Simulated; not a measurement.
**2 structures of TiNi: ranking of polymorphs by energy, by script**

Which structure of TiNi is lowest? Aim: a ranking of polymorphs by energy, for 2 structures of TiNi, run from a script.

Computed with an electronic-structure code through its Python package. Level of theory: DFT PBEsol, plane waves, PAW.

## 1. The structure

TiNi P4/mmm: It takes space group P4/mmm (No. 123, tetragonal). Conventional cell: a = 2.736 Å, b = 2.736 Å, c = 3.581 Å, α = 90.00°, β = 90.00°, γ = 90.00°. Ti (site symmetry 4/mmm) is surrounded by 8 Ni at 2.64 Å and 4 Ti at 2.74 Å. Ni (site symmetry 4/mmm) is surrounded by 8 Ti at 2.64 Å and 4 Ni at 2.74 Å.

TiNi Pm-3m: It takes space group Pm-3m (No. 221, cubic). The conventional cell has a = 2.988 Å, b = 2.988 Å, c = 2.988 Å, α = 90.00°, β = 90.00°, γ = 90.00°. Ti (site symmetry m-3m) has 8 Ni at 2.59 Å as nearest neighbours. Ni (site symmetry m-3m) is surrounded by 8 Ti at 2.59 Å.

No structure file is read: the coordinates are typed or built in the script.

## 2. The code

tini_polymorphs.py

```python
# -*- coding: utf-8 -*-
'''Which structure of TiNi is lowest in energy, after relaxing cells and atoms.'''

from dataclasses import dataclass
import warnings

import dft
from ase import Atoms
import numpy as np
import pandas as pd
import spglib


@dataclass
class Options:
    functional: str = 'PBEsol'
    tolerance: float = 1e-07
    kspacing: float = 0.33
    occupations: str = 'cold'
    sigma: float = 0.05


opts = Options()


def compute(name, crystal):
    calc = (
        crystal.calculation()
        .functional(opts.functional)
        .basis(35 * dft.Ry)
        .scf(tolerance=opts.tolerance)
        .kpoints(spacing=opts.kspacing)
        .occupations(opts.occupations, width=opts.sigma)
        .spin('collinear')
        .stress()  # GPa
        .band_table()  # levels at the mesh points
    )
    calc = calc.relax(force_tolerance=0.03, max_steps=60, cell=True)
    return calc.run(threads=1)


def space_group(outcome):
    sites = outcome.report['lattice']['sites']
    kinds = sorted({site['symbol'] for site in sites})
    cell = (outcome.lattice.cell_ang, [site['position_frac'] for site in sites], [kinds.index(site['symbol']) for site in sites])
    return spglib.get_spacegroup(cell, symprec=0.01)


def pressure_gpa(outcome):
    return float(np.trace(outcome.report['stress_gpa']) / 3)


def volume_per_atom(outcome):
    return abs(np.linalg.det(outcome.lattice.cell_ang)) / len(outcome.lattice.sites)


def main():
    warnings.simplefilter('ignore')

    phases = {}
    atoms = Atoms(
        ['Ti', 'Ni'],
        scaled_positions=[
            (0.5, 0.5, 0.5),
            (0.0, 0.0, 0.0),
        ],
        cell=[
            (2.7358, 0.0, 0.0),
            (0.0, 2.7358, 0.0),
            (0.0, 0.0, 3.58141),
        ],
        pbc=True,
    )
    atoms.set_initial_magnetic_moments([0.0, 1.5])
    p4_mmm = dft.Crystal.from_ase(atoms)
    phases['P4/mmm'] = p4_mmm
    pm_3m = (
        dft.Lattice.cubic(2.98807)
        .space_group(221)
        .atom('Ti', (0.5, 0.5, 0.5))
        .atom('Ni', (0.0, 0.0, 0.0))
        .moments(Ni=1.5)
    )
    phases['Pm-3m'] = pm_3m

    done = {}
    for name, crystal in phases.items():
        done[name] = compute(name, crystal)
        print(f'{name}: {done[name].report["energy_sigma0_ev"]:.4f} eV, {len(done[name].lattice.sites)} atoms')

    energy = {name: o.report['energy_sigma0_ev'] / len(o.lattice.sites) for name, o in done.items()}
    lowest = min(energy.values())
    rows = [(name, len(o.lattice.sites), 1000 * (energy[name] - lowest), space_group(o), pressure_gpa(o), volume_per_atom(o), abs(o.report['magnetization_mub']) / len(o.lattice.sites)) for name, o in done.items()]
    rows.sort(key=lambda row: row[2])
    print(pd.DataFrame(rows, columns=['phase', 'atoms', 'dE (meV/atom)', 'space group', 'P (GPa)', 'V (A^3/atom)', 'M (muB/atom)']).round(4).to_string(index=False))


if __name__ == '__main__':
    main()
```

## 3. The input behind the calls

The engine receives this input (first run):

```yaml
crystal:
  lattice:
    - [2.7358, 0.0, 0.0]
    - [0.0, 2.7358, 0.0]
    - [0.0, 0.0, 3.58141]
  atoms:
    - { symbol: Ti, position: [0.5, 0.5, 0.5], spin: 0.0 }
    - { symbol: Ni, position: [0.0, 0.0, 0.0], spin: 1.5 }
basis:
  ecutwfc: 476.19925930478996
kpoints:
  mp_grid:
    kspacing: 0.33
hamiltonian:
  xc: pbesol
magnetization:
  spin_polarized: true
scf:
  convergence:
    dr2_threshold: 1.0e-07
  occupations:
    method: cold
    width: 0.05
relax:
  f_tol: 0.03
  max_steps: 60
  cell: {}
output:
  stress: true
  eigenvalues: true
```

## 4. Launch

Launch:

```console
python tini_polymorphs.py
```

Output:

```text
P4/mmm: -8279.5637 eV, 2 atoms
Pm-3m: -8279.6226 eV, 2 atoms
 phase  atoms  dE (meV/atom)  space group  P (GPa)  V (A^3/atom)  M (muB/atom)
 Pm-3m      2         0.0000  Pm-3m (221)  -0.0138       13.0809        0.0601
P4/mmm      2        29.4256 P4/mmm (123)  -0.0068       12.8694        0.0000
```

It took 40 s on 1 thread of Arm Neoverse V1, shared host; peak memory 0.47 GiB.

## 5. What changed from run to run

The engine's inputs for the other runs:

Run 2, against run 1:

```diff
@@ -3,3 +3,3 @@
-    - [2.7358, 0.0, 0.0]
-    - [0.0, 2.7358, 0.0]
-    - [0.0, 0.0, 3.58141]
+    bravais: cubic
+    a: 2.98807
+  space_group: 221
@@ -7,2 +7,2 @@
-    - { symbol: Ti, position: [0.5, 0.5, 0.5], spin: 0.0 }
-    - { symbol: Ni, position: [0.0, 0.0, 0.0], spin: 1.5 }
+    - { symbol: Ti, position: [0.5, 0.5, 0.5] }
+    - { symbol: Ni, position: [0.0, 0.0, 0.0] }
@@ -17,0 +18,2 @@
+  per_species:
+    Ni: 1.5
```

## 6. Run by run

From the records of these 2 runs:

```tsv
run	space group at the end	energy from run 2 (meV/atom)	final volume (Å³/atom)	pressure (GPa)	moment (μB/cell)	SCF cycles in all	CPU time (s)
1	P4/mmm	29.43	12.87	-0.01	0.00	74	30
2	Pm-3m	0.00	13.08	-0.01	0.12	44	9.5
```

Energies are extrapolated to zero smearing width, as in the script. 

## 7. The relaxation of run 1, step by step

Relaxation path:

```csv
step,E - E(step 1) (eV/cell),largest force component (eV/Å),pressure (GPa),volume (Å³)
1,0.0000,0.0000,-6.46,26.81
2,-0.0224,0.0000,-0.21,25.78
3,-0.0225,0.0000,0.01,25.75
4,-0.0225,0.0000,0.03,25.74
5,-0.0225,0.0000,0.00,25.74
6,-0.0222,0.0000,-0.01,25.74
```

Step 1 is the start.

|  | before | after | change |
| --- | --- | --- | --- |
| a (Å) | 2.736 | 2.698 | -1.4 % |
| b (Å) | 2.736 | 2.698 | -1.4 % |
| c (Å) | 3.581 | 3.537 | -1.2 % |
| volume (Å³/atom) | 13.40 | 12.87 | -4.0 % |
| shortest distance (Å) | 2.636 | 2.601 | -1.3 % |
| space group (0.01 Å) | P4/mmm | P4/mmm | same |

The run keeps the 16 symmetry operations of the start, so it could not have lowered the symmetry.

## 8. How the relaxation of run 2 went

Step by step:

```
step  energy from step 1 (eV/cell)  largest force component (eV/Å)  pressure (GPa)  volume (Å³)
   1                        0.0000                          0.0000           -3.35        26.68
   2                       -0.0057                          0.0000           -0.01        26.16
   3                       -0.0055                          0.0000           -0.01        26.16
```

Step 1 is the start.

|  | before | after | change |
| --- | --- | --- | --- |
| a (Å) | 2.988 | 2.969 | -0.7 % |
| b (Å) | 2.988 | 2.969 | -0.7 % |
| c (Å) | 2.988 | 2.969 | -0.7 % |
| volume (Å³/atom) | 13.34 | 13.08 | -1.9 % |
| shortest distance (Å) | 2.588 | 2.571 | -0.7 % |
| space group (0.01 Å) | Pm-3m | Pm-3m | same |

Forces and stress were held to the start's 48 operations: a distortion of lower symmetry was not tested.

## 9. Outcome

```
                             quantity                                                                      value
                        runs compared                                                                          2
                               lowest                                                              run 2 (Pm-3m)
                     next above it by                                                              29.4 meV/atom
     moves of the relaxation of run 1                                                                          4
               energy gained in run 1                                                              11.2 meV/atom
last largest force component of run 1                                                                0.0000 eV/Å
   relaxed conventional cell of run 1  a = 2.698 Å, b = 2.698 Å, c = 3.537 Å, α = 90.00°, β = 90.00°, γ = 90.00°
      space group at the end of run 1                                                                     P4/mmm
     moves of the relaxation of run 2                                                                          1
               energy gained in run 2                                                               2.8 meV/atom
last largest force component of run 2                                                                0.0000 eV/Å
   relaxed conventional cell of run 2  a = 2.969 Å, b = 2.969 Å, c = 2.969 Å, α = 90.00°, β = 90.00°, γ = 90.00°
      space group at the end of run 2                                                                      Pm-3m
```

By space group at the end of each run: Pm-3m (+0 meV an atom, 13.1 Å³) and P4/mmm (+29 meV an atom, 12.9 Å³). In run 1, over 4 moves the cell shrank by 4.0 % in volume, and the space group stayed P4/mmm. In run 2, the volume shrank by 1.9 % over 1 move, and the space group stayed Pm-3m. Reading the output:
- Absolute energies stand on the zero of these potentials, so only differences at equal settings mean something.
- The SCF left the order of moments it started from; the moments printed are the state reached.
- For the metals among these phases the mesh is modest: their energies are good to some meV an atom at best.
- The program warned that this SCF threshold is loose for forces or stresses.
- The cells come from databases of deposited and of computed structures, and not all need be stable phases.
- The ranking holds among these structures alone, at zero temperature; the ground state may be another structure. Magnetic phases start from parallel moments and may not end in their lowest magnetic state. Differences under a few tens of meV an atom lie within the error of mesh and functional. The starting moments were not kept in at least one run, so it stands on a weaker or other magnetic state than the one typed.
